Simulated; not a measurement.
# NbInO4: one candidate structure, part 2 of 4

Where does NbInO4 go from the start given, structure reported for this formula (P2/c, No. 13)?

DFT PBE, scalar-relativistic, plane waves, PAW. The steps go on from the part before.

## Step 3: Rough relaxation on the coarse mesh

File input.yaml:

```yaml
crystal:
  lattice:
    - [4.8355003798, 0.0, 0.0]
    - [0.0, 5.7709, 0.0]
    - [-0.1014438634, 0.0, 5.142999625]
  atoms:
    - { symbol: Nb, position: [0.0, 0.1779, 0.25] }
    - { symbol: Nb, position: [0.0, 0.8221, 0.75] }
    - { symbol: In, position: [0.5, 0.6825, 0.25] }
    - { symbol: In, position: [0.5, 0.3175, 0.75] }
    - { symbol: O, position: [0.26, 0.618, 0.901] }
    - { symbol: O, position: [0.74, 0.618, 0.599] }
    - { symbol: O, position: [0.74, 0.382, 0.099] }
    - { symbol: O, position: [0.26, 0.382, 0.401] }
    - { symbol: O, position: [0.217, 0.898, 0.438] }
    - { symbol: O, position: [0.783, 0.898, 0.062] }
    - { symbol: O, position: [0.783, 0.102, 0.562] }
    - { symbol: O, position: [0.217, 0.102, 0.938] }
basis:
  ecutwfc: 420
kpoints:
  mp_grid: { grid: [4, 4, 4] }
hamiltonian:
  xc: pbe
scf:
  occupations: { method: gaussian, width: 0.1 }
  lower_state_search: "off"
output:
  forces: true
  stress: true
  eigenvalues: true
relax:
  adjacent_minimum: "off"
  f_tol: 0.04
  max_steps: 70
  cell: { stress_tol: 0.4 }
```

Run with:

```bash
$ dft run input.yaml --threads 1 --pin off --max-ram 2560MiB --backend cpu --events-out ev --progress --plain --runs-dir out
```

What it wrote:

```text
Warning: RAYON_NUM_THREADS=1 ignored (pool sized by the plan → 1); use --threads N
Engine: dft, x86_64-unknown-linux-gnu
Pseudopotentials: kind: paw
Pseudopotential: Nb, paw, valence charge 13, recommended cutoff 420 eV (normal), Nb.paw
Pseudopotential: In, paw, valence charge 13, recommended cutoff 420 eV (normal), In.paw
Pseudopotential: O, paw, valence charge 6, recommended cutoff 420 eV (normal), O.paw
Functional definition: PBE
  parameter kappa = 0.804
  parameter beta = 0.06672455060314922
  exchange = pbe_x(kappa = kappa, mu = beta*pi^2/3)
  correlation = pbe_c(beta = beta)
Crystal: 12 atoms, lattice volume = 143.516 Å³
Basis set: ecut = 420 eV, 2809 PW (Γ), exchange–correlation on 72×80×72 points (8 copies of the dense FFT grid, shifted against one another)
Bands: 62, of which v1, the nominal top of the filled ones, is band 50 counted from 1 (49 counted from 0)
Symmetry: 4 space group operations
Space group: P2/c (ITA 13), of the structure as read, at distance tolerance 5.2e-5 Å
k-points: 30 of 64
Non-local potential: Nb, projectors of the file, l = 0: 3, l = 1: 2, l = 2: 2, l = 3: 1
Non-local potential: In, projectors of the file, l = 0: 2, l = 1: 2, l = 2: 2, l = 3: 2
Non-local potential: O, projectors of the file, l = 0: 2, l = 1: 2, l = 2: 1
PAW form: soft (Blöchl's): semilocal exchange-correlation on the pseudo side does not see the compensation charge
PAW one-centre angular grid: Nb, 590 points (default); XC on 64 Gauss nodes
PAW one-centre angular grid: In, 590 points (default); XC on 64 Gauss nodes
PAW one-centre angular grid: O, 110 points (default); XC on 64 Gauss nodes
Initial density: superposition of atomic densities (neutral atoms: chi_scale 0, normalization atom), corrected by the library's trained network
Initial wavefunctions: pseudopotential atomic-orbital guess
Functional: x = pbe(κ = 0.804, μ = 0.2195149727645171), c = pbe(β = 0.06672455060314922)
SCF iter   1: F=—  HF=-24846.568536 eV  |F-HF|=—  |Δ(HF+E_count)|=         —  Δρ=2.10e-3  dr2=1.69e-3  ethr=1.77e-3  ⟨swp⟩=5.8  Hψ=7282  notcnv=0  defer=5
preconditioner: auto → Resta (q_TF=auto, 2.569 Å⁻¹)  ε∞=4.6  [insulator: Δε(μ)=3.352 eV  Ē_g=16.111 eV  σ=0.100 eV  W_gap=1.00  n_scr=38 (ndim 8)  ℏωp=30.4 eV  f_vac=0.027  D(μ)=0.00/eV (n_scr^D=0)  ε∞_Penn≈4.6]
SCF iter   2: F=—  HF=-24846.572345 eV  |F-HF|=—  |Δ(HF+E_count)|=   3.81e-3  Δρ=1.13e-3  dr2=5.00e-4  ethr=1.69e-6  ⟨swp⟩=2.8  Hψ=3698  notcnv=0  defer=7
SCF iter   3: F=—  HF=-24846.573418 eV  |F-HF|=—  |Δ(HF+E_count)|=   1.07e-3  Δρ=4.19e-4  dr2=2.13e-4  ethr=5.00e-7  ⟨swp⟩=2.0  Hψ=2945  notcnv=0  defer=7
SCF iter   4: F=—  HF=-24846.573405 eV  |F-HF|=—  |Δ(HF+E_count)|=   1.34e-5  Δρ=8.14e-5  dr2=9.90e-6  ethr=2.13e-7  ⟨swp⟩=2.0  Hψ=2765  notcnv=0  defer=7
SCF iter   5: F=—  HF=-24846.573431 eV  |F-HF|=—  |Δ(HF+E_count)|=   2.59e-5  Δρ=2.98e-5  dr2=1.34e-6  ethr=9.90e-9  ⟨swp⟩=2.0  Hψ=2357  notcnv=0  defer=7
SCF iter   6: F=—  HF=-24846.573432 eV  |F-HF|=—  |Δ(HF+E_count)|=   1.21e-6  Δρ=1.40e-5  dr2=2.53e-7  ethr=1.34e-9  ⟨swp⟩=2.0  Hψ=2955  notcnv=0  defer=7
SCF iter   7: F=-24846.573432 eV  HF=-24846.573432 eV  |F-HF|=1.93e-8  |Δ(HF+E_count)|=   3.94e-8  Δρ=7.59e-6  dr2=7.42e-8  ethr=1.00e-10  ⟨swp⟩=9.0  Hψ=7723  notcnv=0
SCF 1 converged in 7 iterations: F = -24846.573432 eV  dr2 = 7.42e-8
relax step   1: F+E_penalty+E_count = -24846.57343212 eV  Δ(F+E_penalty+E_count) = +0.000e0 eV  max|allowed force component| = 1.516e-1 eV/Å  Δτ_max = 0.0000 Å  P = +7.381 GPa  Ω = 143.516 Å³  (7 SCF iters, dr2 threshold 1.00e-7 eV, accepted)
Crystal: 12 atoms, lattice volume = 149.678 Å³
Basis set: ecut = 420 eV, 2913 PW (Γ), exchange–correlation on 72×80×72 points (8 copies of the dense FFT grid, shifted against one another)
Initial density: handed on by an earlier stage of this run
Initial wavefunctions: those handed on with the density
iter 1 solved again at ethr=9.07e-5 eV; its pass at ethr=3.10e-3 eV (dr2=9.07e-2 eV) is discarded
SCF iter   1: F=—  HF=-24846.696531 eV  |F-HF|=—  |Δ(HF+E_count)|=         —  Δρ=8.50e-3  dr2=9.04e-2  ethr=9.07e-5  ⟨swp⟩=1.2  Hψ=9559  notcnv=0
preconditioner: auto → Resta (q_TF=auto, 2.551 Å⁻¹)  ε∞=5.6  [insulator: Δε(μ)=3.134 eV  Ē_g=12.902 eV  σ=0.100 eV  W_gap=1.00  n_scr=38 (ndim 8)  ℏωp=27.8 eV  f_vac=0.035  D(μ)=0.00/eV (n_scr^D=0)  ε∞_Penn≈5.6]
SCF iter   2: F=—  HF=-24846.678081 eV  |F-HF|=—  |Δ(HF+E_count)|=   1.84e-2  Δρ=3.19e-3  dr2=1.26e-2  ethr=9.04e-5  ⟨swp⟩=2.0  Hψ=3144  notcnv=0
SCF iter   3: F=—  HF=-24846.676459 eV  |F-HF|=—  |Δ(HF+E_count)|=   1.62e-3  Δρ=1.56e-3  dr2=3.04e-3  ethr=1.26e-5  ⟨swp⟩=2.9  Hψ=2921  notcnv=0
SCF iter   4: F=—  HF=-24846.676483 eV  |F-HF|=—  |Δ(HF+E_count)|=   2.38e-5  Δρ=5.94e-4  dr2=5.88e-4  ethr=3.04e-6  ⟨swp⟩=2.0  Hψ=3359  notcnv=0
SCF iter   5: F=—  HF=-24846.676587 eV  |F-HF|=—  |Δ(HF+E_count)|=   1.03e-4  Δρ=3.35e-4  dr2=1.66e-4  ethr=5.88e-7  ⟨swp⟩=2.0  Hψ=3032  notcnv=0
SCF iter   6: F=—  HF=-24846.676583 eV  |F-HF|=—  |Δ(HF+E_count)|=   3.32e-6  Δρ=6.99e-5  dr2=8.00e-6  ethr=1.66e-7  ⟨swp⟩=2.0  Hψ=2469  notcnv=0
SCF iter   7: F=-24846.676595 eV  HF=-24846.676594 eV  |F-HF|=5.75e-7  |Δ(HF+E_count)|=   1.12e-5  Δρ=1.69e-5  dr2=4.29e-7  ethr=1.20e-9  ⟨swp⟩=4.2  Hψ=7831  notcnv=0
SCF 2 converged in 7 iterations: F = -24846.676595 eV  dr2 = 4.29e-7
relax step   2: F+E_penalty+E_count = -24846.67659505 eV  Δ(F+E_penalty+E_count) = -1.032e-1 eV  max|allowed force component| = 7.232e-2 eV/Å  Δτ_max = 0.0233 Å  P = -0.598 GPa  Ω = 149.678 Å³  energy of the carried Pulay correction = -2.659e-2 eV  (7 SCF iters, dr2 threshold 1.20e-6 eV, accepted)
Crystal: 12 atoms, lattice volume = 149.259 Å³
Basis set: ecut = 420 eV, 2909 PW (Γ), exchange–correlation on 72×80×72 points (8 copies of the dense FFT grid, shifted against one another)
iter 1 solved again at ethr=5.27e-7 eV; its pass at ethr=3.10e-3 eV (dr2=5.27e-4 eV) is discarded
SCF iter   1: F=—  HF=-24846.680206 eV  |F-HF|=—  |Δ(HF+E_count)|=         —  Δρ=7.19e-4  dr2=4.78e-4  ethr=5.27e-7  ⟨swp⟩=2.5  Hψ=7976  notcnv=0
preconditioner: auto → Resta (q_TF=auto, 2.552 Å⁻¹)  ε∞=5.6  [insulator: Δε(μ)=3.205 eV  Ē_g=12.976 eV  σ=0.100 eV  W_gap=1.00  n_scr=38 (ndim 8)  ℏωp=27.9 eV  f_vac=0.031  D(μ)=0.00/eV (n_scr^D=0)  ε∞_Penn≈5.6]
SCF iter   2: F=—  HF=-24846.680127 eV  |F-HF|=—  |Δ(HF+E_count)|=   7.88e-5  Δρ=3.39e-4  dr2=1.18e-4  ethr=4.78e-7  ⟨swp⟩=2.0  Hψ=2552  notcnv=0
SCF iter   3: F=—  HF=-24846.680114 eV  |F-HF|=—  |Δ(HF+E_count)|=   1.29e-5  Δρ=1.67e-4  dr2=3.77e-5  ethr=1.18e-7  ⟨swp⟩=2.7  Hψ=3271  notcnv=0
SCF iter   4: F=—  HF=-24846.680110 eV  |F-HF|=—  |Δ(HF+E_count)|=   4.16e-6  Δρ=3.59e-5  dr2=2.36e-6  ethr=3.77e-8  ⟨swp⟩=2.0  Hψ=2529  notcnv=0
SCF iter   5: F=-24846.680109 eV  HF=-24846.680110 eV  |F-HF|=7.07e-7  |Δ(HF+E_count)|=   4.38e-7  Δρ=2.63e-5  dr2=9.94e-7  ethr=1.20e-9  ⟨swp⟩=5.4  Hψ=7280  notcnv=0
SCF 3 converged in 5 iterations: F = -24846.680109 eV  dr2 = 9.94e-7
relax step   3: F+E_penalty+E_count = -24846.68010943 eV  Δ(F+E_penalty+E_count) = -3.514e-3 eV  max|allowed force component| = 3.152e-2 eV/Å  Δτ_max = 0.0066 Å  P = -0.060 GPa  Ω = 149.259 Å³  energy of the carried Pulay correction = -2.482e-2 eV  (5 SCF iters, dr2 threshold 1.20e-6 eV, accepted)
Initial wavefunctions: pseudopotential atomic-orbital guess (no wavefunctions were taken with the density)
iter 1 solved again at ethr=1.25e-7 eV; its pass at ethr=3.10e-3 eV (dr2=1.25e-4 eV) is discarded
SCF iter   1: F=—  HF=-24846.709972 eV  |F-HF|=—  |Δ(HF+E_count)|=         —  Δρ=4.24e-4  dr2=3.67e-5  ethr=1.25e-7  ⟨swp⟩=3.4  Hψ=12053  notcnv=0
preconditioner: auto → Resta (q_TF=auto, 2.552 Å⁻¹)  ε∞=5.6  [insulator: Δε(μ)=3.203 eV  Ē_g=12.975 eV  σ=0.100 eV  W_gap=1.00  n_scr=38 (ndim 8)  ℏωp=27.9 eV  f_vac=0.031  D(μ)=0.00/eV (n_scr^D=0)  ε∞_Penn≈5.6]
SCF iter   2: F=—  HF=-24846.710417 eV  |F-HF|=—  |Δ(HF+E_count)|=   4.45e-4  Δρ=2.08e-4  dr2=1.30e-5  ethr=3.67e-8  ⟨swp⟩=2.0  Hψ=3112  notcnv=0
SCF iter   3: F=—  HF=-24846.710540 eV  |F-HF|=—  |Δ(HF+E_count)|=   1.22e-4  Δρ=9.39e-5  dr2=1.91e-6  ethr=1.30e-8  ⟨swp⟩=2.5  Hψ=2536  notcnv=0
SCF iter   4: F=—  HF=-24846.710570 eV  |F-HF|=—  |Δ(HF+E_count)|=   3.03e-5  Δρ=8.89e-6  dr2=4.89e-8  ethr=1.91e-9  ⟨swp⟩=2.0  Hψ=3120  notcnv=0
SCF iter   5: F=—  HF=-24846.710570 eV  |F-HF|=—  |Δ(HF+E_count)|=   4.76e-8  Δρ=4.48e-6  dr2=2.62e-8  ethr=7.68e-12  ⟨swp⟩=6.7  Hψ=7559  notcnv=0
SCF iter   6: F=-24846.710570 eV  HF=-24846.710570 eV  |F-HF|=4.73e-9  |Δ(HF+E_count)|=   2.79e-9  Δρ=1.18e-6  dr2=1.96e-9  ethr=7.68e-12  ⟨swp⟩=3.0  Hψ=6628  notcnv=0
SCF 4 converged in 6 iterations: F = -24846.710570 eV  dr2 = 1.96e-9
relax step   4: F+E_penalty+E_count = -24846.71057006 eV  Δ(F+E_penalty+E_count) = -3.046e-2 eV  max|allowed force component| = 3.263e-2 eV/Å  Δτ_max = 0.0000 Å  P = +0.275 GPa  Ω = 149.259 Å³  stress off target by 4.19e-1 GPa  SCF on the basis re-selected at this cell (its energy is not comparable with the rows above)  (6 SCF iters)
basis re-selected at this cell: Δ(F+E_penalty+E_count) = -3.046e-2 eV, ΔP = +0.335 GPa vs the last step (what re-selecting the basis moved, of the pressure what is left beyond the Pulay correction that the steps carried, after the strain that the cell walked since its last selection, with what the two solves' SCF thresholds leave and, on support functions, any second-order correction that the steps lacked; it is no measure of the basis error at this ecutwfc). This SCF's stress stands 4.19e-1 GPa from its target on what of the cell is left free (relax.cell.stress_tol is 4.00e-1 GPa) and its largest allowed force component is 3.26e-2 eV/Å (relax.f_tol is 4.00e-2 eV/Å): not within both, so this SCF does not close the relaxation
Crystal: 12 atoms, lattice volume = 149.463 Å³
iter 1 solved again at ethr=1.32e-7 eV; its pass at ethr=3.10e-3 eV (dr2=1.32e-4 eV) is discarded
SCF iter   1: F=—  HF=-24846.710202 eV  |F-HF|=—  |Δ(HF+E_count)|=         —  Δρ=3.33e-4  dr2=1.26e-4  ethr=1.32e-7  ⟨swp⟩=2.5  Hψ=7954  notcnv=0
preconditioner: auto → Resta (q_TF=auto, 2.552 Å⁻¹)  ε∞=5.6  [insulator: Δε(μ)=3.195 eV  Ē_g=12.967 eV  σ=0.100 eV  W_gap=1.00  n_scr=38 (ndim 8)  ℏωp=27.8 eV  f_vac=0.032  D(μ)=0.00/eV (n_scr^D=0)  ε∞_Penn≈5.6]
SCF iter   2: F=—  HF=-24846.710185 eV  |F-HF|=—  |Δ(HF+E_count)|=   1.72e-5  Δρ=1.37e-4  dr2=1.85e-5  ethr=1.26e-7  ⟨swp⟩=2.0  Hψ=2880  notcnv=0
SCF iter   3: F=—  HF=-24846.710182 eV  |F-HF|=—  |Δ(HF+E_count)|=   2.65e-6  Δρ=6.40e-5  dr2=4.72e-6  ethr=1.85e-8  ⟨swp⟩=2.5  Hψ=2963  notcnv=0
SCF iter   4: F=—  HF=-24846.710182 eV  |F-HF|=—  |Δ(HF+E_count)|=   9.23e-8  Δρ=1.67e-5  dr2=4.45e-7  ethr=4.72e-9  ⟨swp⟩=2.8  Hψ=3527  notcnv=0
SCF iter   5: F=-24846.710182 eV  HF=-24846.710183 eV  |F-HF|=1.91e-7  |Δ(HF+E_count)|=   1.81e-7  Δρ=1.33e-5  dr2=2.57e-7  ethr=4.38e-10  ⟨swp⟩=4.4  Hψ=5888  notcnv=0
SCF 5 converged in 5 iterations: F = -24846.710182 eV  dr2 = 2.57e-7
relax step   5: F+E_penalty+E_count = -24846.71018239 eV  Δ(F+E_penalty+E_count) = +3.877e-4 eV  max|allowed force component| = 1.790e-2 eV/Å  Δτ_max = 0.0013 Å  P = +0.068 GPa  Ω = 149.463 Å³  energy of the carried Pulay correction = -8.836e-4 eV  (5 SCF iters, dr2 threshold 4.38e-7 eV, accepted)
iter 1 solved again at ethr=6.48e-8 eV; its pass at ethr=3.10e-3 eV (dr2=6.48e-5 eV) is discarded
SCF iter   1: F=—  HF=-24846.711116 eV  |F-HF|=—  |Δ(HF+E_count)|=         —  Δρ=3.62e-5  dr2=3.47e-7  ethr=6.48e-8  ⟨swp⟩=3.3  Hψ=12149  notcnv=0
preconditioner: auto → Resta (q_TF=auto, 2.552 Å⁻¹)  ε∞=5.6  [insulator: Δε(μ)=3.197 eV  Ē_g=12.969 eV  σ=0.100 eV  W_gap=1.00  n_scr=38 (ndim 8)  ℏωp=27.8 eV  f_vac=0.031  D(μ)=0.00/eV (n_scr^D=0)  ε∞_Penn≈5.6]
SCF iter   2: F=—  HF=-24846.711144 eV  |F-HF|=—  |Δ(HF+E_count)|=   2.80e-5  Δρ=1.79e-5  dr2=6.95e-8  ethr=3.47e-10  ⟨swp⟩=2.0  Hψ=3128  notcnv=0
SCF iter   3: F=—  HF=-24846.711147 eV  |F-HF|=—  |Δ(HF+E_count)|=   3.37e-6  Δρ=1.00e-5  dr2=1.65e-8  ethr=6.95e-11  ⟨swp⟩=2.0  Hψ=2461  notcnv=0
SCF iter   4: F=-24846.711149 eV  HF=-24846.711149 eV  |F-HF|=9.93e-8  |Δ(HF+E_count)|=   1.54e-6  Δρ=2.64e-6  dr2=2.50e-9  ethr=7.68e-12  ⟨swp⟩=6.0  Hψ=6626  notcnv=0
SCF 6 converged in 4 iterations: F = -24846.711149 eV  dr2 = 2.50e-9
relax step   6: F+E_penalty+E_count = -24846.71114900 eV  Δ(F+E_penalty+E_count) = -9.666e-4 eV  max|allowed force component| = 1.807e-2 eV/Å  Δτ_max = 0.0000 Å  P = +0.072 GPa  Ω = 149.463 Å³  stress off target by 1.43e-1 GPa  SCF on the basis re-selected at this cell (its energy is not comparable with the rows above)  (4 SCF iters)
basis re-selected at this cell: Δ(F+E_penalty+E_count) = -9.666e-4 eV, ΔP = +0.005 GPa vs the last step (what re-selecting the basis moved, of the pressure what is left beyond the Pulay correction that the steps carried, after the strain that the cell walked since its last selection, with what the two solves' SCF thresholds leave and, on support functions, any second-order correction that the steps lacked; it is no measure of the basis error at this ecutwfc). This SCF's stress stands 1.43e-1 GPa from its target on what of the cell is left free (relax.cell.stress_tol is 4.00e-1 GPa) and its largest allowed force component is 1.81e-2 eV/Å (relax.f_tol is 4.00e-2 eV/Å): within both
SCF converged after 4 iterations
Free energy (F): -24846.711149 eV
Harris-Foulkes:  -24846.711149 eV  (|F-HF|=9.93e-8)
Internal energy: -24846.711149 eV  (E = F + TS)
E sigma→0 (E₀):  -24846.711149 eV
Fermi energy:    9.996484 eV
--- Per-component energies (eV) ---
  E_band       = -358.439041
  E_kinetic    = 2675.460440
  E_local      = -6635.832228  (includes V_loc(G=0)·N_el)
  E_nonlocal   = 1355.374376
  E_hartree    = 2370.472850
  E_xc         = -1366.878275
  E_vxc        = -1371.653005  (∫ρ·V_xc dr)
  E_paw        = -15730.724108  (= ΣΔE_a)
  E_vpaw       = -1122.755318  (= ΣTr[D̂ρ^β])
  E_aug_tail   = 0.019632  (compensation charges beyond the density's cutoff)
  E_ewald      = -7514.603836
  E_smearing   = -0.000000  (= −TS)
  E_closure    = -0.000000  (closes the sum)
  Σ components = -24846.711149   (vs F -24846.711149, Δ=0.00e0)
--- Forces (eV/Å), atoms counted from 1 ---
  atom   1  Nb    -0.00000000    -0.01240506     0.00000000
  atom   2  Nb     0.00000000     0.01240506     0.00000000
  atom   3  In     0.00000000    -0.01807212     0.00000000
  atom   4  In    -0.00000000     0.01807212     0.00000000
  atom   5  O      0.01051736    -0.00320687     0.01794904
  atom   6  O     -0.01051736    -0.00320687    -0.01794904
  atom   7  O     -0.01051736     0.00320687    -0.01794904
  atom   8  O      0.01051736     0.00320687     0.01794904
  atom   9  O     -0.01433840     0.00581031     0.01419178
  atom  10  O      0.01433840     0.00581031    -0.01419178
  atom  11  O      0.01433840    -0.00581031    -0.01419178
  atom  12  O     -0.01433840    -0.00581031     0.01419178
  max |Σ_I F_I| component: 1.73e-18 eV/Å
--- Stress (GPa, compression-positive) ---
        0.090382       0.000000      -0.002021
        0.000000       0.142693      -0.000000
       -0.002020      -0.000000      -0.016414
  P = ⅓ Tr σ = 0.0722 GPa (0.722 kbar)
--- Band table (eV; the first three rows and the last of 30) ---
  k-point 0: bands = ["-46.0299", "-46.0077", "-22.3356", "-22.2636", "-22.2240", "-22.1391", "-22.1347", "-22.0888", "-9.0163", "-8.3095", "-8.0147", "-7.9840", "-7.9624", "-7.7628", "-7.4988", "-7.3993", "-3.9048", "-3.8737", "-3.8408", "-3.8129", "-3.7253", "-3.7241", "-3.7193", "-3.6563", "-3.5355", "-3.3700", "3.0992", "3.1287", "3.9148", "4.4544", "4.5708", "4.9941", "5.0024", "5.3791", "5.7585", "5.8980", "5.9990", "6.2463", "6.4635", "6.6447", "6.6461", "6.8430", "6.9621", "7.5911", "7.6370", "7.7995", "7.8402", "7.8670", "8.2476", "8.2999", "11.8910", "12.1768", "12.4809", "12.4926", "12.6050", "13.3507", "13.3699", "14.7586", "16.1236", "16.2742", "16.4623", "16.6306"]
  k-point 1: bands = ["-46.0266", "-46.0110", "-22.3316", "-22.2813", "-22.2154", "-22.1657", "-22.1081", "-22.0855", "-8.8435", "-8.2598", "-8.2033", "-8.1502", "-7.7352", "-7.7287", "-7.5413", "-7.4921", "-3.9138", "-3.8597", "-3.8293", "-3.7904", "-3.7663", "-3.7190", "-3.7060", "-3.6848", "-3.5391", "-3.3850", "3.0275", "3.0970", "4.1822", "4.4750", "4.6392", "4.7209", "5.1551", "5.4286", "5.6459", "5.9238", "6.0441", "6.3102", "6.4015", "6.5377", "6.5495", "6.8189", "7.1896", "7.4331", "7.5104", "7.8553", "7.9051", "8.0476", "8.2396", "8.2515", "11.7310", "11.9602", "12.4007", "12.4170", "12.9670", "13.1471", "13.6726", "14.8410", "15.6349", "16.3631", "16.7632", "16.9014"]
  k-point 2: bands = ["-46.0188", "-46.0188", "-22.3129", "-22.3129", "-22.1933", "-22.1933", "-22.0885", "-22.0885", "-8.4379", "-8.4379", "-8.2626", "-8.2626", "-7.7890", "-7.7890", "-7.4891", "-7.4891", "-3.8858", "-3.8858", "-3.8326", "-3.8326", "-3.7297", "-3.7297", "-3.7044", "-3.7044", "-3.4605", "-3.4605", "2.9757", "2.9757", "4.5980", "4.5980", "4.8315", "4.8315", "5.2781", "5.2781", "5.4807", "5.4807", "5.8737", "5.8737", "6.4726", "6.4726", "6.8620", "6.8620", "7.5083", "7.5083", "7.7358", "7.7358", "7.9919", "7.9919", "8.1531", "8.1531", "11.6814", "11.6814", "12.4462", "12.4462", "12.8816", "12.8816", "14.5441", "14.5441", "15.8916", "15.8916", "17.1001", "17.1001"]
  k-point 29: bands = ["-46.0188", "-46.0188", "-22.3164", "-22.3164", "-22.1953", "-22.1953", "-22.0851", "-22.0851", "-8.3820", "-8.3820", "-8.2782", "-8.2782", "-7.7394", "-7.7394", "-7.5817", "-7.5817", "-3.8855", "-3.8855", "-3.8100", "-3.8100", "-3.7608", "-3.7608", "-3.6905", "-3.6905", "-3.4376", "-3.4376", "3.0033", "3.0033", "4.1160", "4.1160", "4.8681", "4.8681", "5.3578", "5.3578", "5.6991", "5.6991", "6.4417", "6.4417", "6.5430", "6.5430", "7.0209", "7.0209", "7.1455", "7.1455", "7.5113", "7.5113", "7.6408", "7.6408", "8.1380", "8.1380", "12.2557", "12.2557", "12.4018", "12.4018", "12.9824", "12.9824", "13.9695", "13.9695", "16.3851", "16.3851", "16.5518", "16.5518"]
--- Relaxed structure (4 steps of the walk, 4 accepted, 2 SCFs on fresh bases) ---
  F+E_penalty+E_count = -24846.71114900 eV   max|allowed force component| = 1.807e-2 eV/Å   (the final SCF, on the basis selected at the relaxed cell)
  cell:  # Å, volume = 149.4626 Å³
    - [4.894966111387187, 9.667157622859492e-19, 0.004353700746804196]
    - [1.1537213430653749e-18, 5.871933814099313, 1.4197779042418542e-17]
    - [-0.09806083238538117, 1.263271488687446e-17, 5.199892315057205]
  atoms:
    - { symbol: Nb, position: [8.673617379884035e-19, 0.17628990851277765, 0.25] }
    - { symbol: Nb, position: [0.0, 0.8237100914872226, 0.7500000000000001] }
    - { symbol: In, position: [0.5000000000000001, 0.6808839895281339, 0.25] }
    - { symbol: In, position: [0.5, 0.31911601047186616, 0.75] }
    - { symbol: O, position: [0.25893797618304376, 0.6214662516369794, 0.8996364940113336] }
    - { symbol: O, position: [0.7410620238169565, 0.6214662516369794, 0.6003635059886663] }
    - { symbol: O, position: [0.7410620238169564, 0.3785337483630206, 0.10036350598866624] }
    - { symbol: O, position: [0.2589379761830437, 0.3785337483630206, 0.3996364940113338] }
    - { symbol: O, position: [0.21322394895814192, 0.8965835748642142, 0.437979113836784] }
    - { symbol: O, position: [0.7867760510418582, 0.8965835748642142, 0.06202088616321591] }
    - { symbol: O, position: [0.7867760510418582, 0.10341642513578571, 0.562020886163216] }
    - { symbol: O, position: [0.21322394895814192, 0.10341642513578571, 0.9379791138367839] }
```

It took 2.7 min on 1 thread of Intel Xeon at 2.50GHz (Skylake/Cascade Lake), shared host; peak memory 0.57 GiB.

Relaxation path:

| step | energy from step 1 (eV/cell) | largest force component (eV/Å) | pressure (GPa) | volume (Å³) |
| --- | --- | --- | --- | --- |
| 1 | 0.0000 | 0.1516 | 7.38 | 143.52 |
| 2 | -0.1032 | 0.0723 | -0.60 | 149.68 |
| 3 | -0.1067 | 0.0315 | -0.06 | 149.26 |
| 4 | -0.1371 | 0.0326 | 0.27 | 149.26 |
| 5 | -0.1367 | 0.0179 | 0.07 | 149.46 |
| 6 | -0.1377 | 0.0181 | 0.07 | 149.46 |

Step 1 is the start. Steps 4, 6 each repeat the geometry before them on a plane-wave basis chosen anew, so the energy can jump there without any move.

|  | before | after | change |
| --- | --- | --- | --- |
| a (Å) | 4.836 | 4.895 | +1.2 % |
| b (Å) | 5.771 | 5.872 | +1.8 % |
| c (Å) | 5.144 | 5.201 | +1.1 % |
| β (°) | 91.13 | 91.03 | -0.1 % |
| volume (Å³/atom) | 11.96 | 12.46 | +4.1 % |
| shortest distance (Å) | 1.880 | 1.894 | +0.8 % |
| space group (0.01 Å) | P2/c | P2/c | same |

Forces and stress were held to the start's 4 operations: a distortion of lower symmetry was not tested.

(Part 2 of 4 ends here.)
